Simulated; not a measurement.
# FGaH4O2Si: a spread of methods and bases

Aim: run FGaH4O2Si under a spread of inputs, and see what each costs and gives.

Program: an electronic-structure code, Gaussian basis. Level of theory: the settings change from run to run. These are calculated values, not measurements.

## 1. The relaxed structure

The geometry comes from an earlier relaxation with PBE0-D4 in a triple-zeta def2 set; it is a stationary point, not always the lowest conformer.

9 atoms, charge 0, spin multiplicity 1.

Atoms are counted from 1 here; the program's logs count them from 0.

Bond lengths: O1–Ga2 1.850 Å, O1–H6 0.960 Å, Si3–O4 1.612 Å, Si3–F5 1.599 Å, Si3–H7 1.496 Å, Si3–H8 1.476 Å, O4–H9 0.984 Å. Angles: Ga2–O1–H6 123.6°, O4–Si3–F5 112.7°, O4–Si3–H7 110.5°, O4–Si3–H8 109.3°, F5–Si3–H7 104.8°, F5–Si3–H8 107.2°, H7–Si3–H8 112.2°, Si3–O4–H9 114.5°.

## 2. PBE0-DH/def2-TZVPP

Set apart from the defaults: atoms shaken by 0.15 Å.

File in.yaml:

```yaml
crystal:
  periodic: [false, false, false]
  atoms:
    - {symbol: O, position_ang: [-1.522836, 0.697899, 1.037822]}
    - {symbol: Ga, position_ang: [-0.727194, 2.179025, 1.879501]}
    - {symbol: Si, position_ang: [1.133104, -0.556944, -1.035083]}
    - {symbol: O, position_ang: [-0.010742, -1.321466, -0.146860]}
    - {symbol: F, position_ang: [0.614868, 0.194596, -2.334880]}
    - {symbol: H, position_ang: [-2.371455, 0.394740, 1.033655]}
    - {symbol: H, position_ang: [1.293345, 0.816568, 0.049276]}
    - {symbol: H, position_ang: [2.085070, -1.299818, -0.967623]}
    - {symbol: H, position_ang: [-0.645790, -0.947189, 0.291183]}
basis:
  gaussian: {orbitals: def2-TZVPP}
hamiltonian: {xc: {name: PBE0-DH}}
output: {forces: true}
```

Started as:

```
> dft run in.yaml --threads 4 --pin off --events-out ev --progress --plain --max-ram 10444MiB
```

Log:

```text
Functional definition: PBE0-DH
  name "PBE0-DH"
  cite "Brémond & Adamo, J. Chem. Phys. 135, 024106 (2011) doi:10.1063/1.3604569"
  cite "Perdew, Burke & Ernzerhof, Phys. Rev. Lett. 77, 3865 (1996) doi:10.1103/PhysRevLett.77.3865"
  parameter a = 1/2
  parameter c = 1/8
  exchange = (1 - a)*pbe_x + a*exact_x
  correlation = (1 - c)*pbe_c + c*(mp2_os + mp2_ss)
1482 factors; integrals over basis functions are off by at most 1.3e-3 eV
mean field evaluation 1: about -67102.4841 eV, gradient 7.5e1 eV
mean field evaluation 2: about -67102.5945 eV, gradient 7.5e1 eV
mean field evaluation 4: about -67111.0963 eV, gradient 1.5e1 eV
mean field evaluation 8: about -67111.5412 eV, gradient 5.9e-1 eV
mean field evaluation 16: about -67111.5424 eV, gradient 3.4e-4 eV
mean field -67111.54240496 eV, -2466.3036935450 hartree, gradient 2.7e-6 eV, S^2 0.000000; 0 other end points of the search recorded, 0 dependent functions left out
17 core orbitals not correlated: weight in the atoms' cores, before any rotation towards them, 1.000 or more for the frozen orbitals, at most 0.000 for the correlated occupied ones
reference -67111.54242599 eV, -2466.3036943178 hartree; 20, 20 occupied and 202, 202 virtual orbitals, 1482 factors
second order -35.20709144 eV of doubles, -0.00000000 eV of singles
the calculation of the forces begins
Total energy: -67115.94331242 eV, -2466.4654239111 hartree
Atom 0 at    -1.522836     0.697899     1.037822 Å, force     3.628270     1.648320     0.409771 eV/Å
Atom 1 at    -0.727194     2.179025     1.879501 Å, force    -0.436791    -0.887473    -0.543763 eV/Å
Atom 2 at     1.133104    -0.556944    -1.035083 Å, force    -8.703571     8.514258     4.104101 eV/Å
Atom 3 at    -0.010742    -1.321466    -0.146860 Å, force     6.239847    -4.105650    -5.135498 eV/Å
Atom 4 at     0.614868     0.194596    -2.334880 Å, force     0.467130    -0.920788    -0.227819 eV/Å
Atom 5 at    -2.371455     0.394740     1.033655 Å, force    -3.315136    -0.911237     0.110994 eV/Å
Atom 6 at     1.293345     0.816568     0.049276 Å, force     0.396277    -1.818958    -1.824227 eV/Å
Atom 7 at     2.085070    -1.299818    -0.967623 Å, force     7.196242    -5.468011    -0.631909 eV/Å
Atom 8 at    -0.645790    -0.947189     0.291183 Å, force    -5.472268     3.949539     3.738351 eV/Å
Dipole moment:    -0.128848     0.098976     0.228420 e Å
```

Wall time 8 s (4 threads, shared host); peak memory 0.79 GiB.

Largest force 12.849 eV/Å, dipole 1.35 D.

## 3. wB97/pcseg-2

File in.yaml:

```yaml
crystal:
  periodic: [false, false, false]
  atoms:
    - {symbol: O, position_ang: [-1.471610, 0.589121, 1.205624]}
    - {symbol: Ga, position_ang: [-0.465955, 2.078344, 1.644796]}
    - {symbol: Si, position_ang: [1.057315, -0.517322, -0.884700]}
    - {symbol: O, position_ang: [-0.109879, -1.315884, -0.110243]}
    - {symbol: F, position_ang: [0.583658, 0.039379, -2.306527]}
    - {symbol: H, position_ang: [-2.427829, 0.551832, 1.283716]}
    - {symbol: H, position_ang: [1.461950, 0.698881, -0.113315]}
    - {symbol: H, position_ang: [2.193099, -1.427885, -1.128489]}
    - {symbol: H, position_ang: [-0.732049, -0.742765, 0.391936]}
basis:
  gaussian: {orbitals: pcseg-2}
hamiltonian: {xc: {name: wB97}}
```

Same command.

Log:

```text
Functional definition: wB97
  name "wB97"
  cite "Chai & Head-Gordon, J. Chem. Phys. 128, 084106 (2008) doi:10.1063/1.2834918"
  cite "Becke, J. Chem. Phys. 107, 8554 (1997) doi:10.1063/1.475007"
  parameter omega = 0.4/bohr
  parameter cx1 = 1.13116
  parameter cx2 = -2.74915
  parameter cx3 = 12.0900
  parameter cx4 = -5.71642
  parameter css1 = -2.55352
  parameter css2 = 11.8926
  parameter css3 = -26.9452
  parameter css4 = 17.0927
  parameter cos1 = 3.99051
  parameter cos2 = -17.0066
  parameter cos3 = 1.07292
  parameter cos4 = 8.88211
  # The coefficients of nought are those of the uniform gas.
  exchange = spin_sum(e_x_unif_sr(omega)*poly(b97_u_x, 1, cx1, cx2, cx3, cx4)) + exact_x_lr(omega)
  correlation = spin_sum(e_c_pw_same_spin*poly(b97_u_same, 1, css1, css2, css3, css4))
      + integral(e_c_pw_opposite_spin*poly(b97_u_opposite, 1, cos1, cos2, cos3, cos4))
1307 factors; their error is unknown
380 factors; integrals over basis functions are off by at most 6.1e-5 eV
mean field evaluation 1: about -67133.9250 eV, gradient 7.7e1 eV
mean field evaluation 2: about -67128.4859 eV, gradient 9.6e1 eV
mean field evaluation 4: about -67143.4756 eV, gradient 5.1e0 eV
mean field evaluation 8: about -67143.5175 eV, gradient 9.4e-2 eV
mean field evaluation 16: about -67143.4717 eV, gradient 1.7e-4 eV
mean field -67143.47166355 eV, -2467.4770721558 hartree, gradient 2.1e-5 eV, S^2 0.000000; 0 other end points of the search recorded, 0 dependent functions left out
reference -67143.47165046 eV, -2467.4770716747 hartree; 37, 37 occupied and 186, 186 virtual orbitals, 1307 factors
Total energy: -67143.47165046 eV, -2467.4770716747 hartree
```

It took 3.2 s on 4 threads, shared host.

## 4. PBE-QIDH/def2-SVPD

This run has density fitting with def2-universal-jkfit, a point charge of 1.00 e beside it.

in.yaml, as its differences from that of step 3:

```diff
@@ -13,3 +13,3 @@
 basis:
-  gaussian: {orbitals: pcseg-2}
-hamiltonian: {xc: {name: wB97}}
+  gaussian: {orbitals: def2-SVPD, fitting: {mean_field: def2-universal-jkfit}, point_charges: [{charge: 1.00, position_ang: [5.005, -0.536, 0.605]}]}
+hamiltonian: {xc: {name: PBE-QIDH}}
```

Launched as before.

Log:

```text
Functional definition: PBE-QIDH
  name "PBE-QIDH"
  cite "Brémond, Sancho-García, Pérez-Jiménez & Adamo, J. Chem. Phys. 141, 031101 (2014) doi:10.1063/1.4890314"
  cite "Perdew, Burke & Ernzerhof, Phys. Rev. Lett. 77, 3865 (1996) doi:10.1103/PhysRevLett.77.3865"
  parameter a = 3^(-1/3)
  parameter c = 1/3
  exchange = (1 - a)*pbe_x + a*exact_x
  correlation = (1 - c)*pbe_c + c*(mp2_os + mp2_ss)
697 factors; integrals over basis functions are off by at most 3.4e-1 eV
mean field evaluation 1: about -67074.6513 eV, gradient 6.0e1 eV
mean field evaluation 2: about -67074.6521 eV, gradient 6.0e1 eV
mean field evaluation 4: about -67081.0913 eV, gradient 5.2e0 eV
mean field evaluation 8: about -67081.1485 eV, gradient 1.2e-1 eV
mean field evaluation 16: about -67081.1486 eV, gradient 1.2e-5 eV
mean field -67081.14856935 eV, -2465.1867406879 hartree, gradient 5.5e-6 eV, S^2 0.000000; 0 other end points of the search recorded, 0 dependent functions left out
17 core orbitals not correlated: weight in the atoms' cores, before any rotation towards them, 1.000 or more for the frozen orbitals, at most 0.000 for the correlated occupied ones
reference -67081.14858518 eV, -2465.1867412698 hartree; 20, 20 occupied and 126, 126 virtual orbitals, 697 factors
second order -27.88449046 eV of doubles, -0.00000000 eV of singles
Total energy: -67090.44341533 eV, -2465.5283199777 hartree
```

Run time: 1.5 s. Hardware: 4 threads, shared host.

## 5. wB97M-V/aug-pcseg-2

Set apart from the defaults: a point charge of 0.50 e beside it, high accuracy.

in.yaml, as its differences from that of step 4:

```diff
@@ -13,3 +13,4 @@
 basis:
-  gaussian: {orbitals: def2-SVPD, fitting: {mean_field: def2-universal-jkfit}, point_charges: [{charge: 1.00, position_ang: [5.005, -0.536, 0.605]}]}
-hamiltonian: {xc: {name: PBE-QIDH}}
+  gaussian: {orbitals: aug-pcseg-2, point_charges: [{charge: 0.50, position_ang: [4.916, -0.052, -0.973]}]}
+hamiltonian: {xc: {name: wB97M-V}}
+accuracy: high
```

The command is unchanged.

Log:

```text
Functional definition: wB97M-V
  name "wB97M-V"
  cite "Mardirossian & Head-Gordon, J. Chem. Phys. 144, 214110 (2016) doi:10.1063/1.4952647"
  cite "Becke, J. Chem. Phys. 107, 8554 (1997) doi:10.1063/1.475007"
  cite "Vydrov & Van Voorhis, J. Chem. Phys. 133, 244103 (2010) doi:10.1063/1.3521275"
  # Of w^i u^j: cxij and so on, Table III.
  parameter omega = 0.3/bohr
  parameter cx = 0.15
  parameter cx01 = 1.007
  parameter cx10 = 0.259
  parameter css00 = 0.443
  parameter css04 = -1.437
  parameter css10 = -4.535
  parameter css20 = -3.390
  parameter css43 = 4.278
  parameter cos00 = 1.000
  parameter cos10 = 1.358
  parameter cos20 = 2.924
  parameter cos21 = -8.812
  parameter cos60 = -1.390
  parameter cos61 = 9.142
  parameter b = 6.0
  parameter c = 0.01
  gx(w, u) = 1 - cx + cx01*u + cx10*w
  gss(w, u) = css00 + css04*u^4 + css10*w + css20*w^2 + css43*w^4*u^3
  gos(w, u) = cos00 + cos10*w + (cos20 + cos21*u)*w^2 + (cos60 + cos61*u)*w^6
  exchange = spin_sum(e_x_unif_sr(omega)*gx(b97_w, b97_u_x)) + cx*exact_x_sr(omega) + exact_x_lr(omega)
  correlation = spin_sum(e_c_pw_mod_same_spin*gss(b97_w, b97_u_same))
      + integral(e_c_pw_mod_opposite_spin*gos(b97_w_opposite, b97_u_opposite)) + vv10(b, c)
5258 factors; integrals over basis functions are off by at most 4.3e-9 eV
924 factors; integrals over basis functions are off by at most 2.3e-9 eV
mean field evaluation 1: about -67125.2929 eV, gradient 7.6e1 eV
mean field evaluation 2: about -67117.7558 eV, gradient 1.0e2 eV
mean field evaluation 4: about -67134.8258 eV, gradient 5.4e0 eV
mean field evaluation 8: about -67134.9663 eV, gradient 3.1e-1 eV
mean field evaluation 16: about -67134.9666 eV, gradient 3.3e-4 eV
mean field -67134.96655556 eV, -2467.1645152019 hartree, gradient 3.8e-8 eV, S^2 0.000000; 0 other end points of the search recorded, 0 dependent functions left out
reference -67134.96656460 eV, -2467.1645155343 hartree; 37, 37 occupied and 302, 302 virtual orbitals, 5258 factors
Total energy: -67134.96656460 eV, -2467.1645155343 hartree
```

It took 46 s on 4 threads, shared host; peak memory 5.1 GiB.

## 6. B2PLYP/cc-pVTZ

Set apart from the defaults: high accuracy.

in.yaml, as its differences from that of step 5:

```diff
@@ -13,4 +13,5 @@
 basis:
-  gaussian: {orbitals: aug-pcseg-2, point_charges: [{charge: 0.50, position_ang: [4.916, -0.052, -0.973]}]}
-hamiltonian: {xc: {name: wB97M-V}}
+  gaussian: {orbitals: cc-pVTZ}
+hamiltonian: {xc: {name: B2PLYP}}
 accuracy: high
+output: {forces: true}
```

Launched as before.

Log:

```text
Functional definition: B2PLYP
  name "B2PLYP"
  cite "Grimme, J. Chem. Phys. 124, 034108 (2006) doi:10.1063/1.2148954"
  cite "Becke, Phys. Rev. A 38, 3098 (1988) doi:10.1103/PhysRevA.38.3098"
  cite "Lee, Yang & Parr, Phys. Rev. B 37, 785 (1988) doi:10.1103/PhysRevB.37.785"
  parameter a = 0.53
  parameter c = 0.27
  exchange = (1 - a)*b88_x + a*exact_x
  correlation = (1 - c)*lyp_c + c*(mp2_os + mp2_ss)
3859 factors; integrals over basis functions are off by at most 8.5e-9 eV
mean field evaluation 1: about -67105.1467 eV, gradient 7.1e1 eV
mean field evaluation 2: about -67105.2618 eV, gradient 7.1e1 eV
mean field evaluation 4: about -67113.1187 eV, gradient 1.1e1 eV
mean field evaluation 8: about -67113.3392 eV, gradient 5.1e-1 eV
mean field evaluation 16: about -67113.3399 eV, gradient 2.8e-4 eV
mean field -67113.33992296 eV, -2466.3697511130 hartree, gradient 5.6e-8 eV, S^2 0.000000; 0 other end points of the search recorded, 0 dependent functions left out
17 core orbitals not correlated: weight in the atoms' cores, before any rotation towards them, 1.000 or more for the frozen orbitals, at most 0.000 for the correlated occupied ones
reference -67113.33995033 eV, -2466.3697521189 hartree; 20, 20 occupied and 186, 186 virtual orbitals, 3859 factors
second order -33.01847651 eV of doubles, -0.00000000 eV of singles
the calculation of the forces begins
Total energy: -67122.25493899 eV, -2466.6973719093 hartree
Atom 0 at    -1.471610     0.589121     1.205624 Å, force     0.032769     0.012483     0.002257 eV/Å
Atom 1 at    -0.465955     2.078344     1.644796 Å, force    -0.019012     0.057236     0.047511 eV/Å
Atom 2 at     1.057315    -0.517322    -0.884700 Å, force     0.524431     0.078034     0.187313 eV/Å
Atom 3 at    -0.109879    -1.315884    -0.110243 Å, force    -0.326350    -0.151037     0.229038 eV/Å
Atom 4 at     0.583658     0.039379    -2.306527 Å, force    -0.118402     0.132814    -0.354415 eV/Å
Atom 5 at    -2.427829     0.551832     1.283716 Å, force    -0.060413     0.005604     0.008949 eV/Å
Atom 6 at     1.461950     0.698881    -0.113315 Å, force    -0.012167    -0.120254    -0.078078 eV/Å
Atom 7 at     2.193099    -1.427885    -1.128489 Å, force    -0.087676     0.073132     0.022714 eV/Å
Atom 8 at    -0.732049    -0.742765     0.391936 Å, force     0.066820    -0.088013    -0.065289 eV/Å
Dipole moment:    -0.296261     0.497511     0.536528 e Å
```

It took 25 s on 4 threads, shared host; peak memory 1.6 GiB.

Largest force 0.562 eV/Å, dipole 3.79 D.

## 7. wB97X/ANO-RCC-VTZP

This run has charge +1, multiplicity 2, atoms shaken by 0.03 Å.

File in.yaml:

```yaml
crystal:
  periodic: [false, false, false]
  atoms:
    - {symbol: O, position_ang: [-1.469867, 0.629424, 1.192641]}
    - {symbol: Ga, position_ang: [-0.406417, 2.067798, 1.670710]}
    - {symbol: Si, position_ang: [1.064318, -0.473454, -0.870462]}
    - {symbol: O, position_ang: [-0.118249, -1.295628, -0.221298]}
    - {symbol: F, position_ang: [0.623408, 0.118248, -2.250369]}
    - {symbol: H, position_ang: [-2.437779, 0.523306, 1.273752]}
    - {symbol: H, position_ang: [1.413086, 0.693464, -0.109515]}
    - {symbol: H, position_ang: [2.243592, -1.407658, -1.089120]}
    - {symbol: H, position_ang: [-0.711139, -0.772981, 0.359558]}
basis:
  gaussian: {orbitals: ANO-RCC-VTZP}
total_charge: 1
magnetization: {spin_polarized: true, initial_magnetization: 1}
hamiltonian: {xc: {name: wB97X}}
```

Launched as before.

Log:

```text
Functional definition: wB97X
  name "wB97X"
  cite "Chai & Head-Gordon, J. Chem. Phys. 128, 084106 (2008) doi:10.1063/1.2834918"
  cite "Becke, J. Chem. Phys. 107, 8554 (1997) doi:10.1063/1.475007"
  parameter omega = 0.3/bohr
  parameter cx = 0.157706
  parameter cx1 = 0.726479
  parameter cx2 = 1.04760
  parameter cx3 = -5.70635
  parameter cx4 = 13.2794
  parameter css1 = -4.33879
  parameter css2 = 18.2308
  parameter css3 = -31.7430
  parameter css4 = 17.2901
  parameter cos1 = 2.37031
  parameter cos2 = -11.3995
  parameter cos3 = 6.58405
  parameter cos4 = -3.78132
  # The coefficients of nought are those of the uniform gas.
  exchange = spin_sum(e_x_unif_sr(omega)*poly(b97_u_x, 1 - cx, cx1, cx2, cx3, cx4)) + cx*exact_x_sr(omega)
      + exact_x_lr(omega)
  correlation = spin_sum(e_c_pw_same_spin*poly(b97_u_same, 1, css1, css2, css3, css4))
      + integral(e_c_pw_opposite_spin*poly(b97_u_opposite, 1, cos1, cos2, cos3, cos4))
1710 factors; their error is unknown
403 factors; integrals over basis functions are off by at most 2.4e-5 eV
mean field evaluation 1: about -67648.8762 eV, gradient 7.9e1 eV
mean field evaluation 2: about -67584.4721 eV, gradient 1.4e2 eV
mean field evaluation 4: about -67668.4815 eV, gradient 1.2e1 eV
mean field evaluation 8: about -67668.9419 eV, gradient 5.0e-1 eV
mean field evaluation 16: about -67669.1768 eV, gradient 1.8e-2 eV
mean field evaluation 32: about -67669.1768 eV, gradient 4.6e-5 eV
mean field -67669.17678911 eV, -2486.7963791845 hartree, gradient 4.6e-5 eV, S^2 0.760427; 6 other end points of the search recorded, 0 dependent functions left out
reference -67669.17673109 eV, -2486.7963770523 hartree; 37, 36 occupied and 186, 187 virtual orbitals, 1710 factors
Total energy: -67669.17673109 eV, -2486.7963770523 hartree
Relativity: scalar
```

It took 37 s on 4 threads, shared host; peak memory 1.9 GiB.

⟨S²⟩ 0.760.

## 8. B3LYP5/def2-SVP

This run has unrestricted orbitals.

File in.yaml:

```yaml
crystal:
  periodic: [false, false, false]
  atoms:
    - {symbol: O, position_ang: [-1.471610, 0.589121, 1.205624]}
    - {symbol: Ga, position_ang: [-0.465955, 2.078344, 1.644796]}
    - {symbol: Si, position_ang: [1.057315, -0.517322, -0.884700]}
    - {symbol: O, position_ang: [-0.109879, -1.315884, -0.110243]}
    - {symbol: F, position_ang: [0.583658, 0.039379, -2.306527]}
    - {symbol: H, position_ang: [-2.427829, 0.551832, 1.283716]}
    - {symbol: H, position_ang: [1.461950, 0.698881, -0.113315]}
    - {symbol: H, position_ang: [2.193099, -1.427885, -1.128489]}
    - {symbol: H, position_ang: [-0.732049, -0.742765, 0.391936]}
basis:
  gaussian: {orbitals: def2-SVP}
magnetization: {spin_polarized: true, initial_magnetization: 0}
hamiltonian: {xc: {name: B3LYP5}}
output: {forces: true}
```

Launched as before.

Log:

```text
Functional definition: B3LYP5
  name "B3LYP5"
  cite "Stephens, Devlin, Chabalowski & Frisch, J. Phys. Chem. 98, 11623 (1994) doi:10.1021/j100096a001"
  cite "Becke, Phys. Rev. A 38, 3098 (1988) doi:10.1103/PhysRevA.38.3098"
  cite "Lee, Yang & Parr, Phys. Rev. B 37, 785 (1988) doi:10.1103/PhysRevB.37.785"
  cite "Vosko, Wilk & Nusair, Can. J. Phys. 58, 1200 (1980) doi:10.1139/p80-159"
  parameter a0 = 0.2
  parameter ax = 0.72
  parameter ac = 0.81
  exchange = (1 - a0 - ax)*slater_x + ax*b88_x + a0*exact_x
  correlation = (1 - ac)*vwn5_c + ac*lyp_c
1076 factors; integrals over basis functions are off by at most 1.0e-3 eV
mean field evaluation 1: about -67104.7264 eV, gradient 5.5e1 eV
mean field evaluation 2: about -67027.2764 eV, gradient 1.4e2 eV
mean field evaluation 4: about -67114.5716 eV, gradient 1.2e1 eV
mean field evaluation 8: about -67115.0742 eV, gradient 1.0e0 eV
mean field evaluation 16: about -67115.0779 eV, gradient 1.8e-4 eV
mean field -67115.07792585 eV, -2466.4336215411 hartree, gradient 3.4e-5 eV, S^2 0.000000; 0 other end points of the search recorded, 0 dependent functions left out
the calculation of the forces begins
reference -67115.07817644 eV, -2466.4336307504 hartree; 37, 37 occupied and 75, 75 virtual orbitals, 1076 factors
Total energy: -67115.07817644 eV, -2466.4336307504 hartree
Atom 0 at    -1.471610     0.589121     1.205624 Å, force     0.319829    -0.079819    -0.085899 eV/Å
Atom 1 at    -0.465955     2.078344     1.644796 Å, force     0.098261     0.180820     0.090641 eV/Å
Atom 2 at     1.057315    -0.517322    -0.884700 Å, force     0.821893    -0.040312     0.487917 eV/Å
Atom 3 at    -0.109879    -1.315884    -0.110243 Å, force    -0.459028    -0.489068     0.300878 eV/Å
Atom 4 at     0.583658     0.039379    -2.306527 Å, force    -0.344748     0.383516    -0.983777 eV/Å
Atom 5 at    -2.427829     0.551832     1.283716 Å, force    -0.418735    -0.062032     0.014958 eV/Å
Atom 6 at     1.461950     0.698881    -0.113315 Å, force     0.061486     0.067323     0.050185 eV/Å
Atom 7 at     2.193099    -1.427885    -1.128489 Å, force     0.098639    -0.043536     0.000735 eV/Å
Atom 8 at    -0.732049    -0.742765     0.391936 Å, force    -0.177598     0.083110     0.124361 eV/Å
Dipole moment:    -0.347459     0.484547     0.545478 e Å
```

Run time: 1.6 s. Hardware: 4 threads, shared host.

Largest force 1.111 eV/Å, dipole 3.88 D, ⟨S²⟩ 0.000.

(Part 1 of 2 ends here.)
